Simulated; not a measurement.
# Re3B: response to strain, displacements and fields

The task, for Re3B: relax to small forces and stress, compute the phonons at Γ and, if it has a gap, its response to an electric field, read the electric field gradients at the nuclei and get the elastic tensor.

Computed with an electronic-structure code (DFT LDA, scalar-relativistic, plane waves, PAW, unless a step's input says otherwise).

1 further run of the same task is left out (set aside as unsound or not needed).

### 1 The starting structure

The structure is orthorhombic, space group Cmcm (No. 63). Conventional cell: a = 2.865 Å, b = 9.281 Å, c = 7.238 Å, α = 90.00°, β = 90.00°, γ = 90.00°. Re (site symmetry m2m) is surrounded by 2 B at 2.19 Å. Re (site symmetry m) has 3 B at 2.22 to 2.54 Å in its first shell of neighbours. B (site symmetry m2m) is surrounded by 8 Re at 2.19 to 2.54 Å.

As a file:

```cif
data_structure
_symmetry_space_group_name_H-M 'P 1'
_symmetry_Int_Tables_number 1
_cell_length_a 4.8565
_cell_length_b 4.8565
_cell_length_c 7.2376
_cell_angle_alpha 90.000
_cell_angle_beta 90.000
_cell_angle_gamma 145.685
_cell_volume 96.23
loop_
_atom_site_label
_atom_site_type_symbol
_atom_site_fract_x
_atom_site_fract_y
_atom_site_fract_z
_atom_site_occupancy
Re1 Re 0.57564 0.42436 0.25000 1
Re2 Re 0.42436 0.57564 0.75000 1
Re3 Re 0.86696 0.13304 0.06512 1
Re4 Re 0.13304 0.86696 0.56512 1
Re5 Re 0.13304 0.86696 0.93488 1
Re6 Re 0.86696 0.13304 0.43488 1
B1 B 0.25450 0.74550 0.25000 1
B2 B 0.74550 0.25450 0.75000 1
```

This cell was relaxed beforehand with the same method: volume 12.03 Å³/atom, gap on the mesh none (metal).

### 2 Relaxing to 0.001 eV/Å, with the smearing for a metal

Response functions are second derivatives at a minimum, so forces and stress are first brought close to zero on the mesh and occupations that the response runs use.

input.yaml

```yaml
crystal:
  lattice:
    - [1.4326650727, -4.6403373654, 0.0]
    - [1.4326650727, 4.6403373654, 0.0]
    - [0.0, 0.0, 7.2375599473]
  atoms:
    - { symbol: Re, position: [0.5756366462, 0.4243633538, 0.25] }
    - { symbol: Re, position: [0.4243633538, 0.5756366462, 0.75] }
    - { symbol: Re, position: [0.8669641057, 0.1330358943, 0.0651205464] }
    - { symbol: Re, position: [0.1330358943, 0.8669641057, 0.5651205464] }
    - { symbol: Re, position: [0.1330358943, 0.8669641057, 0.9348794536] }
    - { symbol: Re, position: [0.8669641057, 0.1330358943, 0.4348794536] }
    - { symbol: B, position: [0.2545042454, 0.7454957546, 0.25] }
    - { symbol: B, position: [0.7454957546, 0.2545042454, 0.75] }
basis:
  ecutwfc: 420
kpoints:
  mp_grid: { grid: [12, 12, 6] }
hamiltonian:
  xc: lda
scf:
  occupations: { method: fermi_dirac, width: 0.15 }
output:
  forces: true
  stress: true
  eigenvalues: true
relax:
  adjacent_minimum: "off"
  f_tol: 0.001
  max_steps: 60
  cell: { stress_tol: 0.01 }
```

Command:

```
$ dft run input.yaml --threads 2 --pin off --max-ram 6144MiB --backend cpu --events-out ev --progress --plain --runs-dir out
```

The program printed:

```text
Warning: RAYON_NUM_THREADS=2 ignored (pool sized by the plan → 2); use --threads N
band count auto-derived: 60 (N_el = 96.0; filled up to band 48; 58 by the electrons, moments and atoms)
Engine: dft, x86_64-unknown-linux-gnu
Pseudopotentials: kind: paw
Pseudopotential: Re, paw, valence charge 15, recommended cutoff 420 eV (normal), Re.paw
Pseudopotential: B, paw, valence charge 3, recommended cutoff 420 eV (normal), B.paw
Functional definition: SPW92
  exchange = slater_x
  correlation = pw_c
Crystal: 8 atoms, lattice volume = 96.231 Å³
Basis set: ecut = 420 eV, 1879 PW (Γ)
Bands: 60, of which v1, the nominal top of the filled ones, is band 48 counted from 1 (47 counted from 0)
Symmetry: 8 space group operations
Space group: Cmcm (ITA 63), of the structure as read, at distance tolerance 4.6e-5 Å
k-points: 172 of 864
Non-local potential: Re, projectors of the file, l = 0: 3, l = 1: 2, l = 2: 2, l = 3: 1
Non-local potential: B, projectors of the file, l = 0: 2, l = 1: 2, l = 2: 1
PAW form: soft (Blöchl's): semilocal exchange-correlation on the pseudo side does not see the compensation charge
PAW frozen core: Re, regenerated for the run's functional, and the local potential with it (the file was generated under x = pbe(κ = 0.804, μ = 0.2195149727645171), c = pbe(β = 0.06672455060314922))
PAW frozen core: B, regenerated for the run's functional, and the local potential with it (the file was generated under x = pbe(κ = 0.804, μ = 0.2195149727645171), c = pbe(β = 0.06672455060314922))
PAW one-centre angular grid: Re, 590 points (default); XC on 64 Gauss nodes
PAW one-centre angular grid: B, 110 points (default); XC on 64 Gauss nodes
Initial density: superposition of atomic densities (neutral atoms: chi_scale 0, normalization atom), corrected by the library's trained network
Initial wavefunctions: pseudopotential atomic-orbital guess
Functional: x = slater, c = lda
SCF iter   1: F=—  HF=-63947.383507 eV  |F-HF|=—  |Δ(HF+E_count)|=         —  Δρ=1.01e-2  dr2=7.51e-2  ethr=1.77e-3  ⟨swp⟩=5.1  Hψ=35635  notcnv=0
preconditioner: auto → Kerker (q_TF=auto, 2.727 Å⁻¹)  [metal: Δε(μ)=0.009 eV  Ē_g=6.763 eV  σ=0.150 eV  W_gap=0.02  n_scr=30 (ndim 8)  ℏωp=26.2 eV  f_vac=0.000  D(μ)=4.26/eV (n_scr^D=30)]
SCF iter   2: F=—  HF=-63947.376033 eV  |F-HF|=—  |Δ(HF+E_count)|=   7.47e-3  Δρ=5.82e-3  dr2=2.59e-2  ethr=7.82e-5  ⟨swp⟩=1.0  Hψ=11868  notcnv=0
SCF iter   3: F=—  HF=-63947.371381 eV  |F-HF|=—  |Δ(HF+E_count)|=   4.65e-3  Δρ=5.22e-4  dr2=2.57e-4  ethr=2.69e-5  ⟨swp⟩=2.0  Hψ=14419  notcnv=0
SCF iter   4: F=—  HF=-63947.371328 eV  |F-HF|=—  |Δ(HF+E_count)|=   5.22e-5  Δρ=7.39e-5  dr2=2.39e-6  ethr=2.68e-7  ⟨swp⟩=2.0  Hψ=14514  notcnv=0
SCF iter   5: F=—  HF=-63947.371327 eV  |F-HF|=—  |Δ(HF+E_count)|=   1.43e-6  Δρ=1.86e-5  dr2=3.78e-7  ethr=2.48e-9  ⟨swp⟩=2.5  Hψ=16663  notcnv=0
SCF iter   6: F=-63947.371327 eV  HF=-63947.371327 eV  |F-HF|=5.91e-9  |Δ(HF+E_count)|=   8.21e-8  Δρ=2.84e-6  dr2=9.45e-9  ethr=1.04e-10  ⟨swp⟩=5.3  Hψ=35812  notcnv=0
SCF 1 converged in 6 iterations: F = -63947.371327 eV  dr2 = 9.45e-9
relax step   1: F+E_penalty+E_count = -63947.37132683 eV  Δ(F+E_penalty+E_count) = +0.000e0 eV  max|allowed force component| = 7.754e-2 eV/Å  Δτ_max = 0.0000 Å  P = +0.329 GPa  Ω = 96.231 Å³  (6 SCF iters, dr2 threshold 1.00e-7 eV, accepted)
Crystal: 8 atoms, lattice volume = 96.329 Å³
Basis set: ecut = 420 eV, 1887 PW (Γ)
Initial density: handed on by an earlier stage of this run
Initial wavefunctions: those handed on with the density
iter 1 solved again at ethr=1.63e-6 eV; its pass at ethr=3.10e-3 eV (dr2=1.57e-3 eV) is discarded
SCF iter   1: F=—  HF=-63947.372227 eV  |F-HF|=—  |Δ(HF+E_count)|=         —  Δρ=1.05e-3  dr2=1.55e-3  ethr=1.63e-6  ⟨swp⟩=2.0  Hψ=36369  notcnv=0
preconditioner: auto → Kerker (q_TF=auto, 2.727 Å⁻¹)  [metal: Δε(μ)=0.014 eV  Ē_g=6.774 eV  σ=0.150 eV  W_gap=0.02  n_scr=30 (ndim 8)  ℏωp=26.2 eV  f_vac=0.000  D(μ)=4.30/eV (n_scr^D=30)]
SCF iter   2: F=—  HF=-63947.371949 eV  |F-HF|=—  |Δ(HF+E_count)|=   2.78e-4  Δρ=5.93e-4  dr2=5.43e-4  ethr=1.62e-6  ⟨swp⟩=1.0  Hψ=10320  notcnv=0
SCF iter   3: F=—  HF=-63947.371794 eV  |F-HF|=—  |Δ(HF+E_count)|=   1.55e-4  Δρ=7.20e-5  dr2=7.95e-6  ethr=5.65e-7  ⟨swp⟩=2.0  Hψ=14461  notcnv=0
iter 4 did not close the SCF: its close was put off for the readings that it lacked (scf_convergence_deferred on its scf_iter line)
SCF iter   4: F=-63947.371791 eV  HF=-63947.371791 eV  |F-HF|=7.56e-8  |Δ(HF+E_count)|=   2.48e-6  Δρ=1.34e-5  dr2=1.34e-7  ethr=8.29e-9  ⟨swp⟩=2.0  Hψ=14535  notcnv=0
iter 5 did not close the SCF: its close was put off for the readings that it lacked (scf_convergence_deferred on its scf_iter line)
SCF iter   5: F=-63947.371791 eV  HF=-63947.371791 eV  |F-HF|=3.49e-9  |Δ(HF+E_count)|=   2.57e-8  Δρ=2.44e-6  dr2=6.04e-9  ethr=1.39e-10  ⟨swp⟩=2.0  Hψ=14627  notcnv=0
SCF iter   6: F=-63947.371791 eV  HF=-63947.371791 eV  |F-HF|=1.46e-11  |Δ(HF+E_count)|=   1.48e-9  Δρ=3.08e-7  dr2=7.39e-11  ethr=6.29e-12  ⟨swp⟩=1.0  Hψ=25653  notcnv=0
SCF 2 converged in 6 iterations: F = -63947.371791 eV  dr2 = 7.39e-11
relax step   2: F+E_penalty+E_count = -63947.37179131 eV  Δ(F+E_penalty+E_count) = -4.645e-4 eV  max|allowed force component| = 2.959e-2 eV/Å  Δτ_max = 0.0055 Å  P = -0.209 GPa  Ω = 96.329 Å³  energy of the carried Pulay correction = -9.383e-5 eV  (6 SCF iters, dr2 threshold 7.18e-7 eV, accepted)
Crystal: 8 atoms, lattice volume = 96.290 Å³
iter 1 solved again at ethr=1.01e-7 eV; its pass at ethr=3.10e-3 eV (dr2=9.71e-5 eV) is discarded
SCF iter   1: F=—  HF=-63947.372208 eV  |F-HF|=—  |Δ(HF+E_count)|=         —  Δρ=3.22e-4  dr2=1.12e-4  ethr=1.01e-7  ⟨swp⟩=3.0  Hψ=42812  notcnv=0
preconditioner: auto → Kerker (q_TF=auto, 2.727 Å⁻¹)  [metal: Δε(μ)=0.020 eV  Ē_g=6.779 eV  σ=0.150 eV  W_gap=0.03  n_scr=30 (ndim 8)  ℏωp=26.2 eV  f_vac=0.000  D(μ)=4.29/eV (n_scr^D=30)]
SCF iter   2: F=—  HF=-63947.372184 eV  |F-HF|=—  |Δ(HF+E_count)|=   2.39e-5  Δρ=1.82e-4  dr2=3.91e-5  ethr=1.01e-7  ⟨swp⟩=1.0  Hψ=10320  notcnv=0
iter 3 did not close the SCF: its close was put off for the readings that it lacked (scf_convergence_deferred on its scf_iter line)
SCF iter   3: F=-63947.372170 eV  HF=-63947.372171 eV  |F-HF|=5.85e-7  |Δ(HF+E_count)|=   1.34e-5  Δρ=2.25e-5  dr2=7.63e-7  ethr=4.08e-8  ⟨swp⟩=2.0  Hψ=14351  notcnv=0
iter 4 did not close the SCF: its close was put off for the readings that it lacked (scf_convergence_deferred on its scf_iter line)
SCF iter   4: F=-63947.372171 eV  HF=-63947.372171 eV  |F-HF|=8.91e-9  |Δ(HF+E_count)|=   2.46e-7  Δρ=4.66e-6  dr2=1.57e-8  ethr=7.94e-10  ⟨swp⟩=2.0  Hψ=14394  notcnv=0
iter 5 did not close the SCF: its close was put off for the readings that it lacked (scf_convergence_deferred on its scf_iter line)
SCF iter   5: F=-63947.372171 eV  HF=-63947.372171 eV  |F-HF|=4.29e-10  |Δ(HF+E_count)|=   4.92e-9  Δρ=7.95e-7  dr2=7.44e-10  ethr=1.64e-11  ⟨swp⟩=2.0  Hψ=14556  notcnv=0
SCF iter   6: F=-63947.372171 eV  HF=-63947.372171 eV  |F-HF|=2.91e-11  |Δ(HF+E_count)|=  1.75e-10  Δρ=1.27e-7  dr2=2.34e-11  ethr=1.00e-12  ⟨swp⟩=1.0  Hψ=24825  notcnv=0
SCF 3 converged in 6 iterations: F = -63947.372171 eV  dr2 = 2.34e-11
relax step   3: F+E_penalty+E_count = -63947.37217068 eV  Δ(F+E_penalty+E_count) = -3.794e-4 eV  max|allowed force component| = 6.464e-3 eV/Å  Δτ_max = 0.0013 Å  P = -0.016 GPa  Ω = 96.290 Å³  energy of the carried Pulay correction = -5.656e-5 eV  (6 SCF iters, dr2 threshold 8.00e-7 eV, accepted)
[... 12 lines left out ...]
relax step   4: F+E_penalty+E_count = -63947.37218589 eV  Δ(F+E_penalty+E_count) = -1.521e-5 eV  max|allowed force component| = 2.592e-3 eV/Å  Δτ_max = 0.0003 Å  P = +0.017 GPa  Ω = 96.282 Å³  energy of the carried Pulay correction = -4.858e-5 eV  (6 SCF iters, dr2 threshold 5.06e-9 eV, accepted)
[... 11 lines left out ...]
relax step   5: F+E_penalty+E_count = -63947.37218242 eV  Δ(F+E_penalty+E_count) = +3.470e-6 eV  max|allowed force component| = 2.440e-4 eV/Å  Δτ_max = 0.0002 Å  P = -0.004 GPa  Ω = 96.286 Å³  energy of the carried Pulay correction = -5.275e-5 eV  (6 SCF iters, dr2 threshold 1.63e-9 eV, accepted)
Initial wavefunctions: pseudopotential atomic-orbital guess (no wavefunctions were taken with the density)
iter 1 solved again at ethr=3.29e-8 eV; its pass at ethr=3.10e-3 eV (dr2=3.16e-5 eV) is discarded
SCF iter   1: F=—  HF=-63947.372237 eV  |F-HF|=—  |Δ(HF+E_count)|=         —  Δρ=2.49e-6  dr2=7.05e-10  ethr=3.29e-8  ⟨swp⟩=4.2  Hψ=63461  notcnv=0
eigensolver tolerance schedule: the retry pair's looser diagonalisation over-reported the residual by 44846.11 of it (diagonalisation noise at 0.91 of the residual, at the tolerance the schedule requests for it); recorded, not acted on — ethr = c·dr2/N_el stays at c = 1.0e-1
SCF iter   2: F=—  HF=-63947.372238 eV  |F-HF|=—  |Δ(HF+E_count)|=   4.19e-7  Δρ=1.24e-6  dr2=1.59e-10  ethr=1.00e-12  ⟨swp⟩=3.1  Hψ=25432  notcnv=0
SCF iter   3: F=—  HF=-63947.372238 eV  |F-HF|=—  |Δ(HF+E_count)|=  9.46e-11  Δρ=1.94e-7  dr2=5.43e-12  ethr=1.00e-12  ⟨swp⟩=1.0  Hψ=10320  notcnv=0
iter 4 did not close the SCF: its close was put off for the readings that it lacked (scf_convergence_deferred on its scf_iter line)
SCF iter   4: F=-63947.372238 eV  HF=-63947.372238 eV  |F-HF|=1.46e-11  |Δ(HF+E_count)|=  1.46e-11  Δρ=3.07e-8  dr2=3.30e-13  ethr=1.00e-12  ⟨swp⟩=1.0  Hψ=10320  notcnv=0
iter 5 did not close the SCF: its close was put off for the readings that it lacked (scf_convergence_deferred on its scf_iter line)
SCF iter   5: F=-63947.372238 eV  HF=-63947.372238 eV  |F-HF|=1.46e-11  |Δ(HF+E_count)|=  2.91e-11  Δρ=9.15e-9  dr2=7.70e-14  ethr=1.00e-12  ⟨swp⟩=1.0  Hψ=10320  notcnv=0
iter 6 did not close the SCF: its close was put off for the readings that it lacked (scf_convergence_deferred on its scf_iter line)
SCF iter   6: F=-63947.372238 eV  HF=-63947.372238 eV  |F-HF|=2.18e-11  |Δ(HF+E_count)|=  2.18e-11  Δρ=2.98e-9  dr2=7.74e-15  ethr=1.00e-12  ⟨swp⟩=1.0  Hψ=10320  notcnv=0
iter 7 did not close the SCF: its close was put off for the readings that it lacked (scf_convergence_deferred on its scf_iter line)
SCF iter   7: F=-63947.372238 eV  HF=-63947.372238 eV  |F-HF|=0.00e0  |Δ(HF+E_count)|=  1.46e-11  Δρ=8.65e-10  dr2=9.86e-16  ethr=1.00e-12  ⟨swp⟩=1.0  Hψ=10320  notcnv=0
SCF iter   8: F=-63947.372238 eV  HF=-63947.372238 eV  |F-HF|=0.00e0  |Δ(HF+E_count)|=  2.18e-11  Δρ=2.66e-10  dr2=7.92e-17  ethr=1.00e-12  ⟨swp⟩=2.0  Hψ=23858  notcnv=0
SCF 6 converged in 8 iterations: F = -63947.372238 eV  dr2 = 7.92e-17
relax step   6: F+E_penalty+E_count = -63947.37223789 eV  Δ(F+E_penalty+E_count) = -5.546e-5 eV  max|allowed force component| = 2.439e-4 eV/Å  Δτ_max = 0.0000 Å  P = -0.003 GPa  Ω = 96.286 Å³  stress off target by 6.28e-3 GPa  SCF on the basis re-selected at this cell (its energy is not comparable with the rows above)  (8 SCF iters)
basis re-selected at this cell: Δ(F+E_penalty+E_count) = -5.546e-5 eV, ΔP = +0.000 GPa vs the last step (what re-selecting the basis moved, of the pressure what is left beyond the Pulay correction that the steps carried, after the strain that the cell walked since its last selection, with what the two solves' SCF thresholds leave and, on support functions, any second-order correction that the steps lacked; it is no measure of the basis error at this ecutwfc). This SCF's stress stands 6.28e-3 GPa from its target on what of the cell is left free (relax.cell.stress_tol is 1.00e-2 GPa) and its largest allowed force component is 2.44e-4 eV/Å (relax.f_tol is 1.00e-3 eV/Å): within both
SCF converged after 8 iterations
Free energy (F): -63947.372238 eV
Harris-Foulkes:  -63947.372238 eV  (|F-HF|=0.00e0)
Internal energy: -63947.055172 eV  (E = F + TS)
E sigma→0 (E₀):  -63947.213705 eV
Entropy (-TS):   -0.317066 eV (-39.633 meV/atom)
Fermi energy:    23.884764 eV
--- Per-component energies (eV) ---
  E_band       = -396.311872
  E_kinetic    = 3366.354278
  E_local      = -4694.883626  (includes V_loc(G=0)·N_el)
  E_nonlocal   = 346.404721
  E_hartree    = 1698.744180
  E_xc         = -2477.422778
  E_vxc        = -1914.814439  (∫ρ·V_xc dr)
  E_paw        = -50556.203594  (= ΣΔE_a)
  E_vpaw       = -896.860702  (= ΣTr[D̂ρ^β])
  E_aug_tail   = -0.000462  (compensation charges beyond the density's cutoff)
  E_ewald      = -11632.054015
  E_core_change = 2.006125  (= ΣΔE_core)
  E_smearing   = -0.317066  (= −TS)
  E_closure    = 0.000000  (closes the sum)
  Σ components = -63947.372238   (vs F -63947.372238, Δ=0.00e0)
--- Forces (eV/Å), atoms counted from 1 ---
  atom   1  Re     0.00000000    -0.00012001     0.00000000
  atom   2  Re    -0.00000000     0.00012001    -0.00000000
  atom   3  Re    -0.00000000    -0.00010843    -0.00024387
  atom   4  Re     0.00000000     0.00010843    -0.00024387
  atom   5  Re     0.00000000     0.00010843     0.00024387
  atom   6  Re    -0.00000000    -0.00010843     0.00024387
  atom   7  B      0.00000000     0.00013684    -0.00000000
  atom   8  B     -0.00000000    -0.00013684     0.00000000
  max |Σ_I F_I| component: 5.44e-17 eV/Å
--- Stress (GPa, compression-positive) ---
       -0.004962       0.000000      -0.000000
        0.000000      -0.006275       0.000000
       -0.000000       0.000000       0.001372
  P = ⅓ Tr σ = -0.0033 GPa (-0.033 kbar)
--- Band table (eV; the first three rows and the last of 172) ---
  k-point 0: bands = ["-56.4122", "-56.3398", "-56.3331", "-56.2969", "-56.2880", "-56.2692", "-18.8618", "-18.7002", "-18.5773", "-18.5258", "-18.5122", "-18.4290", "-18.2992", "-18.2057", "-18.0919", "-18.0630", "-18.0438", "-18.0054", "-17.9275", "-17.8762", "-17.8499", "-17.8486", "-17.7681", "-17.7027", "11.6349", "13.7859", "15.7859", "15.9325", "17.3522", "18.2220", "18.4095", "18.5825", "18.6803", "19.5754", "19.8797", "20.0600", "20.2129", "20.9128", "20.9805", "20.9878", "21.3972", "21.4737", "21.6754", "21.8346", "22.2500", "22.2771", "23.0106", "23.1246", "23.8488", "23.9248", "24.1883", "24.2320", "25.3065", "25.3820", "25.6959", "25.9823", "26.4076", "26.6665", "27.1273", "27.9420"]
  k-point 1: bands = ["-56.4093", "-56.3542", "-56.3214", "-56.2942", "-56.2900", "-56.2701", "-18.8501", "-18.7227", "-18.6528", "-18.5741", "-18.4146", "-18.4038", "-18.2256", "-18.1994", "-18.0999", "-18.0821", "-18.0461", "-18.0093", "-17.9170", "-17.9025", "-17.8513", "-17.8424", "-17.7678", "-17.7271", "11.7403", "13.5625", "15.8345", "16.1484", "17.3416", "17.7453", "18.3983", "18.5338", "18.9736", "19.5604", "19.8927", "20.1695", "20.3023", "20.7028", "20.8126", "21.0147", "21.5492", "21.6982", "21.7204", "21.7323", "22.3191", "22.3704", "22.8237", "22.9771", "23.7909", "24.0932", "24.2129", "24.3187", "25.4002", "25.4968", "25.7757", "26.1136", "26.3714", "26.5072", "26.8711", "27.6359"]
  k-point 2: bands = ["-56.4010", "-56.3719", "-56.3107", "-56.2952", "-56.2871", "-56.2733", "-18.8178", "-18.7586", "-18.7168", "-18.6589", "-18.3347", "-18.2964", "-18.1815", "-18.1241", "-18.1199", "-18.1034", "-18.0429", "-18.0194", "-17.9637", "-17.8954", "-17.8597", "-17.8461", "-17.7785", "-17.7719", "12.0444", "13.0595", "16.0925", "16.5479", "17.0962", "17.2636", "18.3405", "18.3552", "19.2701", "19.4778", "19.9513", "20.3470", "20.4564", "20.4754", "20.7491", "21.0562", "21.6283", "21.7167", "21.8239", "21.9186", "22.3459", "22.3985", "22.5411", "22.8884", "23.7736", "24.1513", "24.3591", "24.5208", "25.6358", "25.7387", "25.9582", "26.1558", "26.1837", "26.3940", "26.4092", "27.1104"]
  k-point 171: bands = ["-56.3623", "-56.3623", "-56.3255", "-56.3255", "-56.2821", "-56.2821", "-18.8518", "-18.8518", "-18.4655", "-18.4655", "-18.3472", "-18.3472", "-18.2131", "-18.2131", "-18.1011", "-18.1011", "-17.9555", "-17.9555", "-17.9493", "-17.9493", "-17.8977", "-17.8977", "-17.8692", "-17.8692", "13.5386", "13.5386", "15.4978", "15.4978", "16.2277", "16.2277", "18.1456", "18.1456", "19.2661", "19.2661", "20.2370", "20.2370", "20.4441", "20.4441", "21.1084", "21.1084", "21.4922", "21.4922", "21.7006", "21.7006", "23.1787", "23.1787", "23.1933", "23.1933", "24.0772", "24.0772", "24.4667", "24.4667", "25.2590", "25.2590", "25.9833", "25.9833", "26.5849", "26.5849", "26.7908", "26.7908"]
--- Relaxed structure (5 steps of the walk, 5 accepted, 1 SCFs on fresh bases) ---
  F+E_penalty+E_count = -63947.37223789 eV   max|allowed force component| = 2.439e-4 eV/Å   (the final SCF, on the basis selected at the relaxed cell)
  cell:  # Å, volume = 96.2864 Å³
    - [1.4336386297858335, -4.638854480219917, 6.513859332627407e-35]
    - [1.4336386297858335, 4.638854480219917, 7.477171170957298e-34]
    - [2.0531986312743388e-33, 5.323107562563101e-34, 7.239095355510211]
  atoms:
    - { symbol: Re, position: [0.5753624825213749, 0.4246375174786251, 0.24999999999999997] }
    - { symbol: Re, position: [0.4246375174786251, 0.5753624825213749, 0.75] }
    - { symbol: Re, position: [0.8667395081446969, 0.1332604918553031, 0.06457519120282111] }
    - { symbol: Re, position: [0.1332604918553031, 0.8667395081446969, 0.564575191202821] }
    - { symbol: Re, position: [0.1332604918553031, 0.8667395081446969, 0.9354248087971787] }
    - { symbol: Re, position: [0.8667395081446969, 0.1332604918553031, 0.4354248087971789] }
    - { symbol: B, position: [0.2546223748080638, 0.7453776251919362, 0.24999999999999997] }
    - { symbol: B, position: [0.7453776251919362, 0.2546223748080638, 0.75] }
```

Run time: 5.3 min. Hardware: 2 threads of Intel Xeon at 2.50GHz (Skylake/Cascade Lake), shared host; peak memory 0.94 GiB.

Relaxation path:

| step | E - E(step 1) (eV/cell) | largest force component (eV/Å) | pressure (GPa) | volume (Å³) |
| --- | --- | --- | --- | --- |
| 1 | 0.0000 | 0.0775 | 0.33 | 96.23 |
| 2 | -0.0005 | 0.0296 | -0.21 | 96.33 |
| 3 | -0.0008 | 0.0065 | -0.02 | 96.29 |
| 4 | -0.0009 | 0.0026 | 0.02 | 96.28 |
| 5 | -0.0009 | 0.0002 | 0.00 | 96.29 |
| 6 | -0.0009 | 0.0002 | 0.00 | 96.29 |

Step 1 is the start. Step 6 repeats the geometry before it on a plane-wave basis chosen anew for that cell, so its energy need not be comparable with the rows above.

Lengths and angles in the start's conventional setting:

|  | before | after | change |
| --- | --- | --- | --- |
| a (Å) | 2.865 | 2.867 | +0.1 % |
| b (Å) | 9.281 | 9.278 | 0.0 % |
| c (Å) | 7.238 | 7.239 | 0.0 % |
| volume (Å³/atom) | 12.03 | 12.04 | +0.1 % |
| shortest distance (Å) | 2.193 | 2.196 | +0.1 % |
| space group (0.01 Å) | Cmcm | Cmcm | same |

The run keeps the 8 symmetry operations of the start, so it could not have lowered the symmetry.

(Continued in part 2 of 3.)
